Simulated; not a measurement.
# K6Ti: a trial structure relaxed, part 2 of 3

Where does this trial cell of K6Ti go when cell and atoms are let free?

DFT PBE, scalar-relativistic, plane waves, PAW. The steps go on from the part before.

### Step 3. Rough relaxation on the coarse mesh

File input.yaml:

```yaml
crystal:
  lattice:
    - [-4.25894349, 4.25894349, 4.25894349]
    - [4.25894349, -4.25894349, 4.25894349]
    - [4.25894349, 4.25894349, -4.25894349]
  atoms:
    - { symbol: K, position: [0.0, 0.29154766, 0.29154766] }
    - { symbol: K, position: [0.0, 0.70845234, 0.70845234] }
    - { symbol: K, position: [0.29154766, 0.0, 0.29154766] }
    - { symbol: K, position: [0.70845234, 0.0, 0.70845234] }
    - { symbol: K, position: [0.29154766, 0.29154766, 0.0] }
    - { symbol: K, position: [0.70845234, 0.70845234, 0.0] }
    - { symbol: Ti, position: [0.0, 0.0, 0.0] }
basis:
  ecutwfc: 420
kpoints:
  mp_grid: { grid: [4, 4, 4] }
hamiltonian:
  xc: pbe
scf:
  occupations: { method: gaussian, width: 0.1 }
  lower_state_search: "off"
output:
  forces: true
  stress: true
  eigenvalues: true
relax:
  adjacent_minimum: "off"
  f_tol: 0.04
  max_steps: 70
  cell: { stress_tol: 0.4 }
```

The run is started by

```console
$ dft run input.yaml --threads 1 --pin off --max-ram 2560MiB --backend cpu --events-out ev --progress --plain --runs-dir out
```

Standard output:

```text
Warning: RAYON_NUM_THREADS=1 ignored (pool sized by the plan → 1); use --threads N
Engine: dft, x86_64-unknown-linux-gnu
Pseudopotentials: kind: paw
Pseudopotential: K, paw, valence charge 9, recommended cutoff 420 eV (normal), K.paw
Pseudopotential: Ti, paw, valence charge 12, recommended cutoff 420 eV (normal), Ti.paw
Functional definition: PBE
  parameter kappa = 0.804
  parameter beta = 0.06672455060314922
  exchange = pbe_x(kappa = kappa, mu = beta*pi^2/3)
  correlation = pbe_c(beta = beta)
Crystal: 7 atoms, lattice volume = 309.005 Å³
Basis set: ecut = 420 eV, 6051 PW (Γ), exchange–correlation on 100×100×100 points (8 copies of the dense FFT grid, shifted against one another)
Bands: 40, of which v1, the nominal top of the filled ones, is band 33 counted from 1 (32 counted from 0)
Symmetry: 48 space group operations
Space group: Im-3m (ITA 229), of the structure as read, at distance tolerance 6.8e-5 Å
k-points: 8 of 64
Non-local potential: K, projectors of the file, l = 0: 3, l = 1: 2, l = 2: 2
Non-local potential: Ti, projectors of the file, l = 0: 3, l = 1: 2, l = 2: 3, l = 3: 1
PAW form: soft (Blöchl's): semilocal exchange-correlation on the pseudo side does not see the compensation charge
PAW one-centre angular grid: K, 110 points (default); XC on 64 Gauss nodes
PAW one-centre angular grid: Ti, 590 points (default); XC on 64 Gauss nodes
Initial density: superposition of atomic densities (neutral atoms: chi_scale 0, normalization atom), corrected by the library's trained network
Initial wavefunctions: pseudopotential atomic-orbital guess
Functional: x = pbe(κ = 0.804, μ = 0.2195149727645171), c = pbe(β = 0.06672455060314922)
SCF iter   1: F=—  HF=-11716.634462 eV  |F-HF|=—  |Δ(HF+E_count)|=         —  Δρ=5.04e-2  dr2=2.68e1  ethr=1.77e-3  ⟨swp⟩=7.2  Hψ=1474  notcnv=0
preconditioner: auto → Kerker (q_TF=auto, 2.109 Å⁻¹)  [metal: Δε(μ)=0.021 eV  Ē_g=1.561 eV  σ=0.100 eV  W_gap=0.12  n_scr=54 (ndim 8)  ℏωp=6.7 eV  f_vac=0.000  D(μ)=22.25/eV (n_scr^D=224)]
SCF iter   2: F=—  HF=-11715.379405 eV  |F-HF|=—  |Δ(HF+E_count)|=    1.26e0  Δρ=2.01e-2  dr2=3.87e0  ethr=1.77e-3  ⟨swp⟩=3.4  Hψ=515  notcnv=0  defer=5
SCF iter   3: F=—  HF=-11715.207753 eV  |F-HF|=—  |Δ(HF+E_count)|=   1.72e-1  Δρ=5.24e-3  dr2=4.98e-2  ethr=1.77e-3  ⟨swp⟩=3.8  Hψ=562  notcnv=0  defer=7
SCF iter   4: F=—  HF=-11715.222291 eV  |F-HF|=—  |Δ(HF+E_count)|=   1.45e-2  Δρ=1.36e-3  dr2=8.21e-3  ethr=7.55e-5  ⟨swp⟩=2.1  Hψ=428  notcnv=0  defer=8
SCF iter   5: F=—  HF=-11715.222457 eV  |F-HF|=—  |Δ(HF+E_count)|=   1.66e-4  Δρ=4.38e-4  dr2=1.16e-3  ethr=1.24e-5  ⟨swp⟩=2.0  Hψ=335  notcnv=0  defer=8
SCF iter   6: F=—  HF=-11715.222727 eV  |F-HF|=—  |Δ(HF+E_count)|=   2.71e-4  Δρ=1.42e-4  dr2=1.54e-4  ethr=1.76e-6  ⟨swp⟩=2.0  Hψ=356  notcnv=0  defer=8
SCF iter   7: F=—  HF=-11715.222741 eV  |F-HF|=—  |Δ(HF+E_count)|=   1.32e-5  Δρ=7.17e-5  dr2=2.45e-5  ethr=2.34e-7  ⟨swp⟩=2.1  Hψ=364  notcnv=0  defer=8
SCF iter   8: F=—  HF=-11715.222665 eV  |F-HF|=—  |Δ(HF+E_count)|=   7.54e-5  Δρ=1.98e-5  dr2=3.33e-6  ethr=3.71e-8  ⟨swp⟩=2.9  Hψ=553  notcnv=0  defer=8
SCF iter   9: F=—  HF=-11715.222665 eV  |F-HF|=—  |Δ(HF+E_count)|=   2.22e-7  Δρ=5.54e-6  dr2=1.70e-7  ethr=5.04e-9  ⟨swp⟩=3.0  Hψ=514  notcnv=0  defer=8
SCF iter  10: F=-11715.222665 eV  HF=-11715.222665 eV  |F-HF|=1.19e-8  |Δ(HF+E_count)|=   9.02e-8  Δρ=1.39e-6  dr2=2.51e-8  ethr=1.52e-10  ⟨swp⟩=8.8  Hψ=1175  notcnv=0
SCF 1 converged in 10 iterations: F = -11715.222665 eV  dr2 = 2.51e-8
relax step   1: F+E_penalty+E_count = -11715.22266549 eV  Δ(F+E_penalty+E_count) = +0.000e0 eV  max|allowed force component| = 1.679e0 eV/Å  Δτ_max = 0.0000 Å  P = +5.217 GPa  Ω = 309.005 Å³  (10 SCF iters, dr2 threshold 1.00e-7 eV, accepted)
Crystal: 7 atoms, lattice volume = 346.899 Å³
Basis set: ecut = 420 eV, 6819 PW (Γ), exchange–correlation on 100×100×100 points (8 copies of the dense FFT grid, shifted against one another)
Initial density: handed on by an earlier stage of this run
Initial wavefunctions: those handed on with the density
SCF iter   1: F=—  HF=-11721.045227 eV  |F-HF|=—  |Δ(HF+E_count)|=         —  Δρ=6.56e-2  dr2=5.03e1  ethr=3.10e-3  ⟨swp⟩=6.8  Hψ=1195  notcnv=0
preconditioner: auto → Resta (q_TF=auto, 2.069 Å⁻¹)  ε∞=15.7  [insulator: Δε(μ)=0.132 eV  Ē_g=1.643 eV  σ=0.100 eV  W_gap=0.61  n_scr=54 (ndim 8)  ℏωp=6.3 eV  f_vac=0.000  D(μ)=8.31/eV (n_scr^D=54)  ε∞_Penn≈15.7]
SCF iter   2: F=—  HF=-11730.620708 eV  |F-HF|=—  |Δ(HF+E_count)|=    9.58e0  Δρ=1.97e-1  dr2=2.52e2  ethr=3.10e-3  ⟨swp⟩=4.4  Hψ=1236  notcnv=0  defer=2  recentre
SCF iter   3: F=—  HF=-11717.931079 eV  |F-HF|=—  |Δ(HF+E_count)|=    1.27e1  Δρ=2.35e-2  dr2=5.92e0  ethr=3.10e-3  ⟨swp⟩=5.2  Hψ=936  notcnv=0  defer=6
SCF iter   4: F=—  HF=-11717.619198 eV  |F-HF|=—  |Δ(HF+E_count)|=   3.12e-1  Δρ=5.60e-3  dr2=9.45e-2  ethr=3.10e-3  ⟨swp⟩=4.0  Hψ=635  notcnv=0  defer=1
SCF iter   5: F=—  HF=-11717.631725 eV  |F-HF|=—  |Δ(HF+E_count)|=   1.25e-2  Δρ=4.76e-3  dr2=1.86e-1  ethr=1.43e-4  ⟨swp⟩=3.9  Hψ=532  notcnv=0  defer=2
SCF iter   6: F=—  HF=-11717.623931 eV  |F-HF|=—  |Δ(HF+E_count)|=   7.79e-3  Δρ=2.65e-3  dr2=4.81e-2  ethr=1.43e-4  ⟨swp⟩=1.6  Hψ=333  notcnv=0  defer=2
SCF iter   7: F=—  HF=-11717.621207 eV  |F-HF|=—  |Δ(HF+E_count)|=   2.72e-3  Δρ=9.36e-4  dr2=5.29e-3  ethr=7.28e-5  ⟨swp⟩=2.1  Hψ=344  notcnv=0  defer=2
SCF iter   8: F=—  HF=-11717.620892 eV  |F-HF|=—  |Δ(HF+E_count)|=   3.15e-4  Δρ=2.78e-4  dr2=5.49e-4  ethr=8.01e-6  ⟨swp⟩=2.0  Hψ=347  notcnv=0  defer=2
SCF iter   9: F=—  HF=-11717.620791 eV  |F-HF|=—  |Δ(HF+E_count)|=   1.02e-4  Δρ=8.89e-5  dr2=6.34e-5  ethr=8.31e-7  ⟨swp⟩=2.0  Hψ=345  notcnv=0  defer=2
SCF iter  10: F=—  HF=-11717.620789 eV  |F-HF|=—  |Δ(HF+E_count)|=   1.38e-6  Δρ=4.21e-5  dr2=1.03e-5  ethr=9.61e-8  ⟨swp⟩=2.0  Hψ=345  notcnv=0  defer=2
SCF iter  11: F=-11717.620788 eV  HF=-11717.620789 eV  |F-HF|=4.41e-7  |Δ(HF+E_count)|=   5.39e-7  Δρ=1.06e-5  dr2=5.73e-7  ethr=1.06e-9  ⟨swp⟩=9.6  Hψ=1482  notcnv=0
SCF 2 converged in 11 iterations: F = -11717.620788 eV  dr2 = 5.73e-7
relax step   2: F+E_penalty+E_count = -11717.62078822 eV  Δ(F+E_penalty+E_count) = -2.398e0 eV  max|allowed force component| = 1.107e0 eV/Å  Δτ_max = 0.1476 Å  P = +4.119 GPa  Ω = 346.899 Å³  energy of the carried Pulay correction = -7.046e-4 eV  (11 SCF iters, dr2 threshold 7.00e-7 eV, accepted)
Crystal: 7 atoms, lattice volume = 398.083 Å³
Basis set: ecut = 420 eV, 7803 PW (Γ), exchange–correlation on 100×100×100 points (8 copies of the dense FFT grid, shifted against one another)
SCF iter   1: F=—  HF=-11721.779409 eV  |F-HF|=—  |Δ(HF+E_count)|=         —  Δρ=5.42e-2  dr2=3.85e1  ethr=3.10e-3  ⟨swp⟩=6.9  Hψ=1209  notcnv=0
preconditioner: auto → Kerker (q_TF=auto, 2.022 Å⁻¹)  [metal: Δε(μ)=0.018 eV  Ē_g=1.652 eV  σ=0.100 eV  W_gap=0.10  n_scr=54 (ndim 8)  ℏωp=5.9 eV  f_vac=0.000  D(μ)=7.47/eV (n_scr^D=42)]
SCF iter   2: F=—  HF=-11730.201491 eV  |F-HF|=—  |Δ(HF+E_count)|=    8.42e0  Δρ=1.72e-1  dr2=2.27e2  ethr=3.10e-3  ⟨swp⟩=4.1  Hψ=1172  notcnv=0  defer=3  recentre
SCF iter   3: F=—  HF=-11719.551547 eV  |F-HF|=—  |Δ(HF+E_count)|=    1.06e1  Δρ=2.27e-2  dr2=7.15e0  ethr=3.10e-3  ⟨swp⟩=5.6  Hψ=816  notcnv=0  defer=12
SCF iter   4: F=—  HF=-11719.435906 eV  |F-HF|=—  |Δ(HF+E_count)|=   1.16e-1  Δρ=2.12e-2  dr2=3.66e0  ethr=3.10e-3  ⟨swp⟩=3.8  Hψ=544  notcnv=0  defer=1
SCF iter   5: F=—  HF=-11719.290256 eV  |F-HF|=—  |Δ(HF+E_count)|=   1.46e-1  Δρ=2.07e-3  dr2=1.13e-1  ethr=3.10e-3  ⟨swp⟩=2.8  Hψ=398  notcnv=0  defer=1
SCF iter   6: F=—  HF=-11719.286658 eV  |F-HF|=—  |Δ(HF+E_count)|=   3.60e-3  Δρ=1.03e-3  dr2=9.12e-3  ethr=1.71e-4  ⟨swp⟩=1.8  Hψ=370  notcnv=0
SCF iter   7: F=—  HF=-11719.285634 eV  |F-HF|=—  |Δ(HF+E_count)|=   1.02e-3  Δρ=8.09e-4  dr2=3.85e-3  ethr=1.38e-5  ⟨swp⟩=1.9  Hψ=334  notcnv=0
SCF iter   8: F=—  HF=-11719.285098 eV  |F-HF|=—  |Δ(HF+E_count)|=   5.36e-4  Δρ=4.96e-4  dr2=1.47e-3  ethr=5.84e-6  ⟨swp⟩=2.0  Hψ=357  notcnv=0
SCF iter   9: F=—  HF=-11719.284937 eV  |F-HF|=—  |Δ(HF+E_count)|=   1.60e-4  Δρ=2.00e-4  dr2=2.40e-4  ethr=2.22e-6  ⟨swp⟩=2.0  Hψ=353  notcnv=0
SCF iter  10: F=—  HF=-11719.284816 eV  |F-HF|=—  |Δ(HF+E_count)|=   1.22e-4  Δρ=8.80e-5  dr2=8.68e-5  ethr=3.63e-7  ⟨swp⟩=2.1  Hψ=353  notcnv=0  defer=1
SCF iter  11: F=—  HF=-11719.284814 eV  |F-HF|=—  |Δ(HF+E_count)|=   1.88e-6  Δρ=2.82e-5  dr2=8.80e-6  ethr=1.31e-7  ⟨swp⟩=1.1  Hψ=322  notcnv=0  defer=1
SCF iter  12: F=-11719.284813 eV  HF=-11719.284814 eV  |F-HF|=1.15e-7  |Δ(HF+E_count)|=   1.15e-7  Δρ=3.82e-6  dr2=1.84e-7  ethr=1.06e-9  ⟨swp⟩=7.9  Hψ=1297  notcnv=0
SCF 3 converged in 12 iterations: F = -11719.284813 eV  dr2 = 1.84e-7
relax step   3: F+E_penalty+E_count = -11719.28481348 eV  Δ(F+E_penalty+E_count) = -1.664e0 eV  max|allowed force component| = 1.117e-1 eV/Å  Δτ_max = 0.1749 Å  P = +2.146 GPa  Ω = 398.083 Å³  energy of the carried Pulay correction = -1.537e-3 eV  (12 SCF iters, dr2 threshold 7.00e-7 eV, accepted)
[... 13 lines left out ...]
relax step   4: F+E_penalty+E_count = -11719.82048829 eV  Δ(F+E_penalty+E_count) = -5.357e-1 eV  max|allowed force component| = 6.874e-2 eV/Å  Δτ_max = 0.0178 Å  P = +0.966 GPa  Ω = 455.521 Å³  energy of the carried Pulay correction = -2.342e-3 eV  (9 SCF iters, dr2 threshold 7.00e-7 eV, accepted)
[... 12 lines left out ...]
relax step   5: F+E_penalty+E_count = -11719.98480668 eV  Δ(F+E_penalty+E_count) = -1.643e-1 eV  max|allowed force component| = 9.618e-3 eV/Å  Δτ_max = 0.0105 Å  P = -0.052 GPa  Ω = 515.385 Å³  energy of the carried Pulay correction = -3.064e-3 eV  (8 SCF iters, dr2 threshold 7.00e-7 eV, accepted)
[... 14 lines left out ...]
relax step   6: F+E_penalty+E_count = -11720.18240579 eV  Δ(F+E_penalty+E_count) = -1.976e-1 eV  max|allowed force component| = 1.146e-2 eV/Å  Δτ_max = 0.0000 Å  P = +0.553 GPa  Ω = 515.385 Å³  stress off target by 5.53e-1 GPa  SCF on the basis re-selected at this cell (its energy is not comparable with the rows above)  (9 SCF iters)
[... 14 lines left out ...]
relax step   7: F+E_penalty+E_count = -11720.28114099 eV  Δ(F+E_penalty+E_count) = -9.874e-2 eV  max|allowed force component| = 8.213e-4 eV/Å  Δτ_max = 0.0110 Å  P = +0.298 GPa  Ω = 553.461 Å³  energy of the carried Pulay correction = -3.968e-4 eV  (8 SCF iters, dr2 threshold 7.00e-7 eV, accepted)
[... 15 lines left out ...]
relax step   8: F+E_penalty+E_count = -11720.33548753 eV  Δ(F+E_penalty+E_count) = -5.435e-2 eV  max|allowed force component| = 4.509e-3 eV/Å  Δτ_max = 0.0183 Å  P = +0.046 GPa  Ω = 606.821 Å³  energy of the carried Pulay correction = -1.064e-3 eV  (10 SCF iters, accepted)
Basis set: ecut = 420 eV, 11849 PW (Γ), exchange–correlation on 128×128×128 points (8 copies of the dense FFT grid, shifted against one another)
iter 1 solved again at ethr=5.06e-5 eV; its pass at ethr=3.10e-3 eV (dr2=3.34e-2 eV) is discarded
SCF iter   1: F=—  HF=-11720.334344 eV  |F-HF|=—  |Δ(HF+E_count)|=         —  Δρ=1.08e-4  dr2=2.53e-5  ethr=5.06e-5  ⟨swp⟩=2.2  Hψ=1935  notcnv=0
eigensolver tolerance schedule: the retry pair's looser diagonalisation over-reported the residual by 1319.93 of it (diagonalisation noise at an unbounded share of the residual, at the tolerance the schedule requests for it); recorded, not acted on — ethr = c·dr2/N_el stays at c = 1.0e-1
preconditioner: auto → Kerker (q_TF=auto, 1.885 Å⁻¹)  [metal: Δε(μ)=0.006 eV  Ē_g=1.111 eV  σ=0.100 eV  W_gap=0.03  n_scr=78 (ndim 8)  ℏωp=4.8 eV  f_vac=0.000  D(μ)=34.65/eV (n_scr^D=320)]
SCF iter   2: F=—  HF=-11720.335854 eV  |F-HF|=—  |Δ(HF+E_count)|=   1.51e-3  Δρ=5.16e-5  dr2=1.32e-6  ethr=3.83e-8  ⟨swp⟩=3.1  Hψ=646  notcnv=0
SCF iter   3: F=—  HF=-11720.336524 eV  |F-HF|=—  |Δ(HF+E_count)|=   6.71e-4  Δρ=1.95e-5  dr2=2.69e-6  ethr=2.00e-9  ⟨swp⟩=2.0  Hψ=600  notcnv=0
SCF iter   4: F=—  HF=-11720.336559 eV  |F-HF|=—  |Δ(HF+E_count)|=   3.46e-5  Δρ=3.62e-6  dr2=1.42e-7  ethr=2.00e-9  ⟨swp⟩=1.1  Hψ=323  notcnv=0
SCF iter   5: F=—  HF=-11720.336559 eV  |F-HF|=—  |Δ(HF+E_count)|=   1.60e-7  Δρ=9.89e-7  dr2=8.59e-9  ethr=2.16e-10  ⟨swp⟩=1.2  Hψ=322  notcnv=0
SCF iter   6: F=-11720.336559 eV  HF=-11720.336559 eV  |F-HF|=2.98e-9  |Δ(HF+E_count)|=   1.96e-9  Δρ=5.54e-7  dr2=3.60e-9  ethr=6.79e-12  ⟨swp⟩=6.1  Hψ=1132  notcnv=0
SCF 9 converged in 6 iterations: F = -11720.336559 eV  dr2 = 3.60e-9
relax step   9: F+E_penalty+E_count = -11720.33655914 eV  Δ(F+E_penalty+E_count) = -1.072e-3 eV  max|allowed force component| = 4.561e-3 eV/Å  Δτ_max = 0.0000 Å  P = +0.050 GPa  Ω = 606.821 Å³  stress off target by 5.05e-2 GPa  SCF on the basis re-selected at this cell (its energy is not comparable with the rows above)  (6 SCF iters)
basis re-selected at this cell: Δ(F+E_penalty+E_count) = -1.072e-3 eV, ΔP = +0.004 GPa vs the last step (what re-selecting the basis moved, of the pressure what is left beyond the Pulay correction that the steps carried, after the strain that the cell walked since its last selection, with what the two solves' SCF thresholds leave and, on support functions, any second-order correction that the steps lacked; it is no measure of the basis error at this ecutwfc). The dense FFT grid was sized anew with the basis: this SCF ran on 64×64×64 points, the steps before it on 60×60×60, so part of this shift can come from that change (see relax.cell in the input reference). This SCF's stress stands 5.05e-2 GPa from its target on what of the cell is left free (relax.cell.stress_tol is 4.00e-1 GPa) and its largest allowed force component is 4.56e-3 eV/Å (relax.f_tol is 4.00e-2 eV/Å): within both
SCF converged after 6 iterations
Free energy (F): -11720.336559 eV
Harris-Foulkes:  -11720.336559 eV  (|F-HF|=2.98e-9)
Internal energy: -11720.163397 eV  (E = F + TS)
E sigma→0 (E₀):  -11720.249978 eV
Entropy (-TS):   -0.173162 eV (-24.737 meV/atom)
Fermi energy:    1.014080 eV
--- Per-component energies (eV) ---
  E_band       = -1207.436917
  E_kinetic    = 1783.116601
  E_local      = -7128.750746  (includes V_loc(G=0)·N_el)
  E_nonlocal   = 91.442279
  E_hartree    = 2743.896027
  E_xc         = -895.255676
  E_vxc        = -1093.768896  (∫ρ·V_xc dr)
  E_paw        = -5740.700826  (= ΣΔE_a)
  E_vpaw       = -347.265218  (= ΣTr[D̂ρ^β])
  E_aug_tail   = 0.000102  (compensation charges beyond the density's cutoff)
  E_ewald      = -2573.911157
  E_smearing   = -0.173162  (= −TS)
  E_closure    = -0.000000  (closes the sum)
  Σ components = -11720.336559   (vs F -11720.336559, Δ=0.00e0)
--- Forces (eV/Å), atoms counted from 1 ---
  atom   1  K     -0.00456057     0.00000000    -0.00000000
  atom   2  K      0.00456057    -0.00000000     0.00000000
  atom   3  K     -0.00000000    -0.00456057     0.00000000
  atom   4  K      0.00000000     0.00456057    -0.00000000
  atom   5  K     -0.00000000     0.00000000    -0.00456057
  atom   6  K      0.00000000    -0.00000000     0.00456057
  atom   7  Ti     0.00000000    -0.00000000    -0.00000000
  max |Σ_I F_I| component: 4.48e-18 eV/Å
--- Stress (GPa, compression-positive) ---
        0.050455      -0.000000       0.000000
       -0.000000       0.050455       0.000000
        0.000000       0.000000       0.050455
  P = ⅓ Tr σ = 0.0505 GPa (0.505 kbar)
--- Band table (eV; the first three rows and the last of 8) ---
  k-point 0: bands = ["-56.3883", "-32.6937", "-32.6937", "-32.6937", "-31.1815", "-31.1803", "-31.1803", "-31.1697", "-31.1697", "-31.1697", "-14.7830", "-14.7595", "-14.7595", "-14.6545", "-14.6545", "-14.6545", "-14.6526", "-14.6526", "-14.6526", "-14.6430", "-14.6430", "-14.6430", "-14.6295", "-14.6295", "-14.6295", "-14.6271", "-14.6271", "-14.6271", "-1.3000", "0.6218", "0.9736", "0.9736", "0.9736", "1.0975", "1.0975", "1.4030", "1.4030", "1.4030", "2.0706", "2.0706"]
  k-point 1: bands = ["-56.3883", "-32.6937", "-32.6937", "-32.6937", "-31.1812", "-31.1803", "-31.1803", "-31.1700", "-31.1697", "-31.1697", "-14.7774", "-14.7626", "-14.7610", "-14.6563", "-14.6548", "-14.6536", "-14.6533", "-14.6526", "-14.6499", "-14.6429", "-14.6402", "-14.6396", "-14.6328", "-14.6322", "-14.6318", "-14.6308", "-14.6255", "-14.6253", "-1.1857", "0.3406", "0.9100", "0.9614", "0.9928", "1.0510", "1.0738", "1.2619", "1.2663", "1.3796", "1.9008", "1.9134"]
  k-point 2: bands = ["-56.3883", "-32.6937", "-32.6937", "-32.6937", "-31.1807", "-31.1804", "-31.1803", "-31.1704", "-31.1697", "-31.1696", "-14.7683", "-14.7658", "-14.7654", "-14.6587", "-14.6564", "-14.6527", "-14.6521", "-14.6518", "-14.6457", "-14.6427", "-14.6393", "-14.6360", "-14.6358", "-14.6351", "-14.6341", "-14.6337", "-14.6246", "-14.6244", "-1.0302", "0.0466", "0.7840", "0.9491", "1.0184", "1.0493", "1.0566", "1.1115", "1.1975", "1.3215", "1.8267", "2.2227"]
  k-point 7: bands = ["-56.3883", "-32.6937", "-32.6937", "-32.6937", "-31.1814", "-31.1804", "-31.1804", "-31.1697", "-31.1697", "-31.1697", "-14.7821", "-14.7600", "-14.7600", "-14.6574", "-14.6574", "-14.6574", "-14.6494", "-14.6494", "-14.6494", "-14.6426", "-14.6426", "-14.6426", "-14.6299", "-14.6299", "-14.6299", "-14.6276", "-14.6276", "-14.6276", "-0.9780", "0.5842", "0.5842", "0.7670", "0.7670", "0.7670", "1.0494", "1.0494", "1.0494", "1.4169", "1.4169", "2.3702"]
--- Relaxed structure (7 steps of the walk, 7 accepted, 2 SCFs on fresh bases) ---
  F+E_penalty+E_count = -11720.33655914 eV   max|allowed force component| = 4.561e-3 eV/Å   (the final SCF, on the basis selected at the relaxed cell)
  cell:  # Å, volume = 606.8211 Å³
    - [-5.333351725085762, 5.333351725085762, 5.333351725085762]
    - [5.333351725085762, -5.333351725085762, 5.333351725085762]
    - [5.333351725085762, 5.333351725085762, -5.333351725085762]
  atoms:
    - { symbol: K, position: [1.0764703359253237e-18, 0.3226375645367419, 0.3226375645367419] }
    - { symbol: K, position: [1.076470335925324e-18, 0.6773624354632581, 0.6773624354632581] }
    - { symbol: K, position: [0.3226375645367419, 1.1055641287881716e-18, 0.3226375645367419] }
    - { symbol: K, position: [0.6773624354632581, 1.1055641287881722e-18, 0.6773624354632581] }
    - { symbol: K, position: [0.3226375645367419, 0.3226375645367419, 7.273448215711658e-19] }
    - { symbol: K, position: [0.6773624354632581, 0.6773624354632581, 7.273448215711659e-19] }
    - { symbol: Ti, position: [1.0764703359253243e-18, 1.1055641287881712e-18, 7.273448215711649e-19] }
```

It took 3.3 min on 1 thread of Intel Xeon at 2.50GHz (Skylake/Cascade Lake), shared host; peak memory 0.75 GiB.

Step by step:

```csv
step,energy from step 1 (eV/cell),largest force component (eV/Å),pressure (GPa),volume (Å³)
1,0.0000,1.6789,5.22,309.00
2,-2.3981,1.1071,4.12,346.90
3,-4.0621,0.1117,2.15,398.08
4,-4.5978,0.0687,0.97,455.52
5,-4.7621,0.0096,-0.05,515.38
6,-4.9597,0.0115,0.55,515.38
7,-5.0585,0.0008,0.30,553.46
8,-5.1128,0.0045,0.05,606.82
9,-5.1139,0.0046,0.05,606.82
```

Step 1 is the start. Steps 6, 9 each repeat the geometry before them on a plane-wave basis chosen anew, so the energy can jump there without any move.

Lengths and angles in the start's conventional setting:

|  | before | after | change |
| --- | --- | --- | --- |
| a (Å) | 8.518 | 10.667 | +25.2 % |
| b (Å) | 8.518 | 10.667 | +25.2 % |
| c (Å) | 8.518 | 10.667 | +25.2 % |
| volume (Å³/atom) | 44.14 | 86.69 | +96.4 % |
| shortest distance (Å) | 2.483 | 3.441 | +38.6 % |
| space group (0.01 Å) | Im-3m | Im-3m | same |

Forces and stress were held to the start's 48 operations: a distortion of lower symmetry was not tested.

(Part 2 of 3 ends here.)
